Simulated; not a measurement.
# BGeH3 (quintet): correlated methods under varied settings

Aim: run BGeH3 (quintet) at one geometry under a spread of methods and options, and see what each costs and gives.

Computed with an electronic-structure code, Gaussian basis. Level: the settings change from run to run.

23 further runs of the same task are left out: 1 for a mislabelled method, 2 for a known fault of the program, 8 that didn't finish, 12 set aside as unsound or not needed.

## Step 1: The system

The geometry is a PBE0/def2-TZVP stationary point (not a proven minimum) of the parent state, kept for this charge and spin. No spin-orbit coupling is included. The filled d shell of Ge may be among the frozen orbitals whatever the setting's name suggests; the logs give the count.

5 atoms, charge 0, spin multiplicity 5.

Atoms are counted from 1 here; the program's logs count them from 0.

Bond lengths: Ge1–B2 2.042 Å, Ge1–H3 1.540 Å, Ge1–H4 1.541 Å, Ge1–H5 1.540 Å. Angles: B2–Ge1–H3 113.2°, B2–Ge1–H4 102.7°, B2–Ge1–H5 113.2°, H3–Ge1–H4 109.4°, H3–Ge1–H5 108.8°, H4–Ge1–H5 109.4°.

## Step 2: NEVPT4(SD)(4,8)/STO-3G

Contents of in.yaml:

```yaml
crystal:
  periodic: [false, false, false]
  atoms:
    - {symbol: Ge, position_ang: [-0.001461, 0.000000, 0.237148]}
    - {symbol: B, position_ang: [0.029551, 0.000003, -1.804248]}
    - {symbol: H, position_ang: [0.648910, 1.252233, 0.854533]}
    - {symbol: H, position_ang: [-1.509666, -0.000094, 0.552300]}
    - {symbol: H, position_ang: [0.649065, -1.252153, 0.854532]}
basis:
  gaussian: {orbitals: STO-3G}
magnetization: {spin_polarized: false, initial_magnetization: 4}
correlation: {method: fic_nevpt4_sd, electrons: outside_noble_gas, active_space: {window: {electrons: 4, orbitals: 8}, states: [{multiplicity: 5, weights: [1, 1, 0.5, 0.5]}]}}
```

Run with:

```sh
> dft run in.yaml --threads 1 --pin off --events-out ev --progress --plain --max-ram 2393MiB
```

Standard output:

```text
Functional definition: HF
  name "HF"
  cite "Fock, Z. Phys. 61, 126 (1930) doi:10.1007/BF01340294"
  parent pbe
  exchange = exact_x
  correlation = 0
365 factors; integrals over basis functions are off by at most 3.6e-8 eV
mean field evaluation 1: about -56523.1883 eV, gradient 1.8e1 eV
mean field evaluation 2: about -56523.2054 eV, gradient 1.8e1 eV
mean field evaluation 4: about -56531.2000 eV, gradient 8.8e0 eV
mean field evaluation 8: about -56532.2611 eV, gradient 1.1e-1 eV
mean field evaluation 16: about -56527.9495 eV, gradient 2.6e-1 eV
mean field evaluation 32: about -56532.2613 eV, gradient 1.0e-3 eV
mean field -56532.25988636 eV, -2077.5222318818 hartree, gradient 6.5e-6 eV, S^2 6.000000; 4 other end points of the search recorded, 0 dependent functions left out
reference -56532.25988636 eV, -2077.5222318818 hartree; 22, 18 occupied and 4, 8 virtual orbitals, 365 factors
state -56532.30582561 eV, -2077.5239201181 hartree
state -56524.62368204 eV, -2077.2416065488 hartree
state -56524.57917987 eV, -2077.2399711242 hartree
state -56521.45279908 eV, -2077.1250787496 hartree
state -56532.30582561 eV, -2077.5239201181 hartree; corrected -56533.60861630 eV, -2077.5717967928 hartree
state -56524.62368204 eV, -2077.2416065488 hartree; corrected -56525.97969402 eV, -2077.2914390702 hartree
state -56524.57917987 eV, -2077.2399711242 hartree; corrected -56525.97789761 eV, -2077.2913730534 hartree
state -56521.45279908 eV, -2077.1250787496 hartree; corrected -56523.24029442 eV, -2077.1907679914 hartree
WARN: the results are in doubt because a perturber of the state at -56521.45279908 eV, -2077.1250787496 hartree has the amplitude 0.98; its orbitals belong in the active space
Total energy: -56528.06580211 eV, -2077.3681021285 hartree
In doubt: a perturber of the state at -56521.45279908 eV, -2077.1250787496 hartree has the amplitude 0.98; its orbitals belong in the active space
```

Run time: 2.2 s. Hardware: 1 thread of Arm Neoverse V1, shared host.

From the report: 40 determinants; active occupations (of the averaged states) 1.00, 0.91, 0.78, 0.64, 0.59, 0.05, 0.03, 0.00. Mind the lines of doubt at the end of the log.

## Step 3: MP2 on UHF/cc-pVDZ

Contents of in.yaml:

```yaml
crystal:
  periodic: [false, false, false]
  atoms:
    - {symbol: Ge, position_ang: [-0.001461, 0.000000, 0.237148]}
    - {symbol: B, position_ang: [0.029551, 0.000003, -1.804248]}
    - {symbol: H, position_ang: [0.648910, 1.252233, 0.854533]}
    - {symbol: H, position_ang: [-1.509666, -0.000094, 0.552300]}
    - {symbol: H, position_ang: [0.649065, -1.252153, 0.854532]}
basis:
  gaussian: {orbitals: cc-pVDZ}
magnetization: {spin_polarized: true, initial_magnetization: 4}
correlation: {method: mp2, electrons: valence}
output: {forces: true}
```

Same command.

Standard output (excerpt; [...] marks lines left out):

```text
Functional definition: HF
  name "HF"
  cite "Fock, Z. Phys. 61, 126 (1930) doi:10.1007/BF01340294"
  parent pbe
[...]
588 factors; integrals over basis functions are off by at most 9.6e-4 eV
[...]
mean field -57184.31045889 eV, -2101.4846484463 hartree, gradient 8.0e-6 eV, S^2 6.008261; 3 other end points of the search recorded, 0 dependent functions left out
10 core orbitals not correlated: weight in the atoms' cores, before any rotation towards them, 1.000 or more for the frozen orbitals, at most 0.000 for the correlated occupied ones
reference -57184.31045889 eV, -2101.4846484463 hartree; 12, 8 occupied and 34, 38 virtual orbitals, 588 factors
second order -3.59587968 eV of doubles, -0.00000000 eV of singles
[...]
Total energy: -57187.90633856 eV, -2101.6167945871 hartree
Atom 0 at    -0.001461     0.000000     0.237148 Å, force    -0.182522    -0.000013     2.635245 eV/Å
Atom 1 at     0.029551     0.000003    -1.804248 Å, force     0.090328     0.000007    -1.896462 eV/Å
Atom 2 at     0.648910     1.252233     0.854533 Å, force     0.108353     0.047617    -0.265274 eV/Å
Atom 3 at    -1.509666    -0.000094     0.552300 Å, force    -0.124519    -0.000008    -0.208236 eV/Å
Atom 4 at     0.649065    -1.252153     0.854532 Å, force     0.108359    -0.047603    -0.265274 eV/Å
Dipole moment:    -0.010756    -0.000001     0.622517 e Å
```

Wall time 2.6 s (1 thread of Arm Neoverse V1, shared host).

From the report: ⟨S²⟩ of the determinant 6.008 (pure quintet: 6.00).

## Step 4: MRCISD+Q(8,6)/STO-3G

Edit in.yaml of step 3 so:

```diff
@@ -9,5 +9,4 @@
 basis:
-  gaussian: {orbitals: cc-pVDZ}
-magnetization: {spin_polarized: true, initial_magnetization: 4}
-correlation: {method: mp2, electrons: valence}
-output: {forces: true}
+  gaussian: {orbitals: STO-3G}
+magnetization: {spin_polarized: false, initial_magnetization: 4}
+correlation: {method: fic_mrcisd_q, electrons: all, active_space: {window: {electrons: 8, orbitals: 6}}}
```

The command is unchanged.

Standard output (excerpt; [...] marks lines left out):

```text
Functional definition: HF
  name "HF"
  cite "Fock, Z. Phys. 61, 126 (1930) doi:10.1007/BF01340294"
  parent pbe
[...]
283 factors; integrals over basis functions are off by at most 3.4e-5 eV
[...]
mean field -56532.25964098 eV, -2077.5222228643 hartree, gradient 6.5e-6 eV, S^2 6.000000; 4 other end points of the search recorded, 0 dependent functions left out
reference -56532.25964098 eV, -2077.5222228643 hartree; 22, 18 occupied and 4, 8 virtual orbitals, 283 factors
state -56532.26027733 eV, -2077.5222462498 hartree
contracted CI cycle   1: correlation 0.00000000 eV, 0.0000000000 hartree, residual 8.06e0 eV
contracted CI cycle   2: correlation -1.49143641 eV, -0.0548092771 hartree, residual 2.70e0 eV
contracted CI cycle   3: correlation -1.57858565 eV, -0.0580119525 hartree, residual 7.10e-1 eV
contracted CI cycle   4: correlation -1.58704637 eV, -0.0583228785 hartree, residual 2.57e-1 eV
contracted CI cycle   5: correlation -1.58806566 eV, -0.0583603366 hartree, residual 9.83e-2 eV
contracted CI cycle   6: correlation -1.58821351 eV, -0.0583657698 hartree, residual 4.06e-2 eV
contracted CI cycle   7: correlation -1.58824530 eV, -0.0583669382 hartree, residual 2.09e-2 eV
contracted CI cycle   8: correlation -1.58825116 eV, -0.0583671535 hartree, residual 7.44e-3 eV
contracted CI cycle   9: correlation -1.58825202 eV, -0.0583671853 hartree, residual 3.02e-3 eV
state -56532.26027733 eV, -2077.5222462498 hartree; corrected -56533.92532261 eV, -2077.5834355349 hartree
WARN: 2 active orbitals are nearly empty or full. The corrections depend on them more than the energy does, and are more stable in an active space without them
Total energy: -56533.92532261 eV, -2077.5834355349 hartree
```

It took 1.8 s on 1 thread of Arm Neoverse V1, shared host.

From the report: 10 determinants; active occupations 2.00, 2.00, 1.00, 1.00, 1.00, 1.00. The report marks this result as in doubt.

## Step 5: CCSDT(Q)/B/6-31G

Edit in.yaml of step 4 so:

```diff
@@ -9,4 +9,6 @@
 basis:
-  gaussian: {orbitals: STO-3G}
-magnetization: {spin_polarized: false, initial_magnetization: 4}
-correlation: {method: fic_mrcisd_q, electrons: all, active_space: {window: {electrons: 8, orbitals: 6}}}
+  gaussian: {orbitals: 6-31G}
+magnetization: {spin_polarized: true, initial_magnetization: 4}
+hamiltonian: {xc: {name: B3LYP}}
+correlation: {method: ccsdt_q_b, electrons: outside_noble_gas, diis_vectors: 12}
+scf: {lower_state_search: off}
```

Launched as before.

Standard output (excerpt; [...] marks lines left out):

```text
Functional definition: B3LYP
  name "B3LYP"
  cite "Stephens, Devlin, Chabalowski & Frisch, J. Phys. Chem. 98, 11623 (1994) doi:10.1021/j100096a001"
  cite "Becke, Phys. Rev. A 38, 3098 (1988) doi:10.1103/PhysRevA.38.3098"
  cite "Lee, Yang & Parr, Phys. Rev. B 37, 785 (1988) doi:10.1103/PhysRevB.37.785"
  cite "Vosko, Wilk & Nusair, Can. J. Phys. 58, 1200 (1980) doi:10.1139/p80-159"
[...]
851 factors; integrals over basis functions are off by at most 1.1e-7 eV
[...]
mean field -57224.63381016 eV, -2102.9665042736 hartree, gradient 1.6e-6 eV, S^2 6.003974; 0 other end points of the search recorded, 0 dependent functions left out
15 core orbitals not correlated: weight in the atoms' cores, before any rotation towards them, 0.997 or more for the frozen orbitals, at most 0.001 for the correlated occupied ones
reference -57174.42187653 eV, -2101.1212497475 hartree; 7, 3 occupied and 22, 26 virtual orbitals, 851 factors
second order -1.89266395 eV of doubles, -0.31276118 eV of singles
cycle   1  -2.57869521 eV  change   -3.8e-1 eV  update   5.6e-2
[...]
cycle  18  -2.83474330 eV  change    2.1e-7 eV  update   4.4e-7
perturbative correction -0.00157635 eV, -0.0000579298 hartree
Total energy: -57177.25819618 eV, -2101.2254825722 hartree
Checks for a lower state left out: stability, starts, cluster_reference, orbital_swaps, neighbouring_geometries, increment
```

It took 11 s on 1 thread of Arm Neoverse V1, shared host.

From the report: ⟨S²⟩ of the determinant 6.004 (pure quintet: 6.00); correlation -2.8363 eV; T1 0.030; largest double amplitude 0.04. The orbitals are Kohn-Sham ones, so correlation energy and T1 don't compare with those on Hartree-Fock orbitals.

## Step 6: CCSD(T) on UHF/STO-3G

Edit in.yaml of step 5 so:

```diff
@@ -9,6 +9,5 @@
 basis:
-  gaussian: {orbitals: 6-31G}
+  gaussian: {orbitals: STO-3G}
 magnetization: {spin_polarized: true, initial_magnetization: 4}
-hamiltonian: {xc: {name: B3LYP}}
-correlation: {method: ccsdt_q_b, electrons: outside_noble_gas, diis_vectors: 12}
-scf: {lower_state_search: off}
+correlation: {method: ccsd_t, electrons: outside_noble_gas, diis_vectors: 1}
+output: {forces: true}
```

The command is unchanged.

Standard output (excerpt; [...] marks lines left out):

```text
Functional definition: HF
  name "HF"
  cite "Fock, Z. Phys. 61, 126 (1930) doi:10.1007/BF01340294"
  parent pbe
[...]
283 factors; integrals over basis functions are off by at most 3.4e-5 eV
[...]
mean field -56532.28608631 eV, -2077.5231947120 hartree, gradient 8.5e-6 eV, S^2 6.002771; 4 other end points of the search recorded, 0 dependent functions left out
determinant -56532.28608631 eV, -2077.5231947120 hartree, with singles and doubles -56533.77825246 eV, -2077.5780308066 hartree
determinant -56528.35371913 eV, -2077.3786828836 hartree, with singles and doubles -56530.26394961 eV, -2077.4488825590 hartree
15 core orbitals not correlated, not the lowest: weight in the atoms' cores, before any rotation towards them, 0.929 or more for the frozen orbitals, at most 0.049 for the correlated occupied ones
reference -56532.28608631 eV, -2077.5231947120 hartree; 7, 3 occupied and 4, 8 virtual orbitals, 283 factors
second order -0.96107668 eV of doubles, -0.00000000 eV of singles
cycle   1  -1.49237021 eV  change   -2.0e-4 eV  update   2.7e-4
[...]
cycle  10  -1.49258572 eV  change    2.0e-6 eV  update   1.8e-6
perturbative correction -0.01497577 eV, -0.0005503494 hartree
[...]
Total energy: -56533.79364780 eV, -2077.5785965749 hartree
Atom 0 at    -0.001461     0.000000     0.237148 Å, force    -0.417662    -0.000027     2.458192 eV/Å
Atom 1 at     0.029551     0.000003    -1.804248 Å, force     0.156153     0.000010    -0.790460 eV/Å
Atom 2 at     0.648910     1.252233     0.854533 Å, force    -0.385487    -0.864831    -0.685654 eV/Å
Atom 3 at    -1.509666    -0.000094     0.552300 Å, force     1.032590     0.000064    -0.296426 eV/Å
Atom 4 at     0.649065    -1.252153     0.854532 Å, force    -0.385594     0.864784    -0.685653 eV/Å
Dipole moment:     0.016188     0.000001     0.612061 e Å
```

Wall time 1.1 s (1 thread of Arm Neoverse V1, shared host).

From the report: ⟨S²⟩ of the determinant 6.003 (pure quintet: 6.00); correlation -1.5076 eV; T1 0.007; largest double amplitude 0.05.

## Step 7: CCSD(T) on UHF/cc-pVDZ

Edit in.yaml of step 6 so:

```diff
@@ -9,5 +9,6 @@
 basis:
-  gaussian: {orbitals: STO-3G}
+  gaussian: {orbitals: cc-pVDZ}
 magnetization: {spin_polarized: true, initial_magnetization: 4}
-correlation: {method: ccsd_t, electrons: outside_noble_gas, diis_vectors: 1}
+correlation: {method: ccsd_t, electrons: outside_noble_gas}
+scf: {lower_state_search: off}
 output: {forces: true}
```

Launched as before.

Standard output (excerpt; [...] marks lines left out):

```text
Functional definition: HF
  name "HF"
  cite "Fock, Z. Phys. 61, 126 (1930) doi:10.1007/BF01340294"
  parent pbe
[...]
588 factors; integrals over basis functions are off by at most 9.6e-4 eV
[...]
mean field -57184.31045889 eV, -2101.4846484463 hartree, gradient 8.0e-6 eV, S^2 6.008261; 1 other end points of the search recorded, 0 dependent functions left out
15 core orbitals not correlated: weight in the atoms' cores, before any rotation towards them, 0.999 or more for the frozen orbitals, at most 0.000 for the correlated occupied ones
reference -57184.31045889 eV, -2101.4846484463 hartree; 7, 3 occupied and 34, 38 virtual orbitals, 588 factors
second order -3.03983863 eV of doubles, -0.00000000 eV of singles
cycle   1  -3.65955766 eV  change   -6.2e-1 eV  update   6.2e-2
[...]
cycle  15  -3.92049188 eV  change   -1.0e-6 eV  update   7.6e-7
perturbative correction -0.08206637 eV, -0.0030158833 hartree
[...]
Total energy: -57188.31301713 eV, -2101.6317397488 hartree
Atom 0 at    -0.001461     0.000000     0.237148 Å, force     0.011788    -0.000000     2.248713 eV/Å
Atom 1 at     0.029551     0.000003    -1.804248 Å, force     0.047056     0.000004    -1.862125 eV/Å
Atom 2 at     0.648910     1.252233     0.854533 Å, force     0.194921     0.229484    -0.120927 eV/Å
Atom 3 at    -1.509666    -0.000094     0.552300 Å, force    -0.448715    -0.000028    -0.144734 eV/Å
Atom 4 at     0.649065    -1.252153     0.854532 Å, force     0.194950    -0.229460    -0.120927 eV/Å
Dipole moment:    -0.021102    -0.000002     0.625014 e Å
Checks for a lower state left out: starts, cluster_reference, orbital_swaps, neighbouring_geometries, increment
```

Run time: 5.5 s. Hardware: 1 thread of Arm Neoverse V1, shared host.

From the report: ⟨S²⟩ of the determinant 6.008 (pure quintet: 6.00); correlation -4.0026 eV; T1 0.018; largest double amplitude 0.03.

## Step 8: The runs in one table

Where basis and cores are those of an earlier UCCSDT(Q)/cc-pVDZ run (-57188.3415 eV), and the state is the same kind, the miss against it is given. † marks a result that the program doubts.

```
                                            level         correlated  functions  energy (eV)  from UCCSDT(Q) (meV)   time
NEVPT4(SD)(4,8)/STO-3G (mean of several states) †  outside noble gas         26  -56528.0658                        2.2 s
                               MP2 on UHF/cc-pVDZ            valence         56  -57187.9063                        2.6 s
                           MRCISD+Q(8,6)/STO-3G †                all         26  -56533.9253                        1.8 s
             CCSDT(Q)/B/6-31G (on B3LYP orbitals)  outside noble gas         44  -57177.2582                         11 s
                            CCSD(T) on UHF/STO-3G  outside noble gas         26  -56533.7936                        1.1 s
                           CCSD(T) on UHF/cc-pVDZ  outside noble gas         56  -57188.3130                  28.5  5.5 s
```

## Step 9: What came out

```
quantity                                       value
    runs                                           6
quickest                CCSD(T) on UHF/STO-3G, 1.1 s
 slowest  CCSDT(Q)/B/6-31G (on B3LYP orbitals), 11 s
```

What this shows: Total energies in different bases, with other cores or another treatment of relativity can't be set against each other. CCSDT(Q)/B/6-31G (on B3LYP orbitals) took 10 times as long as CCSD(T) on UHF/STO-3G; the jobs differ in more than the method.
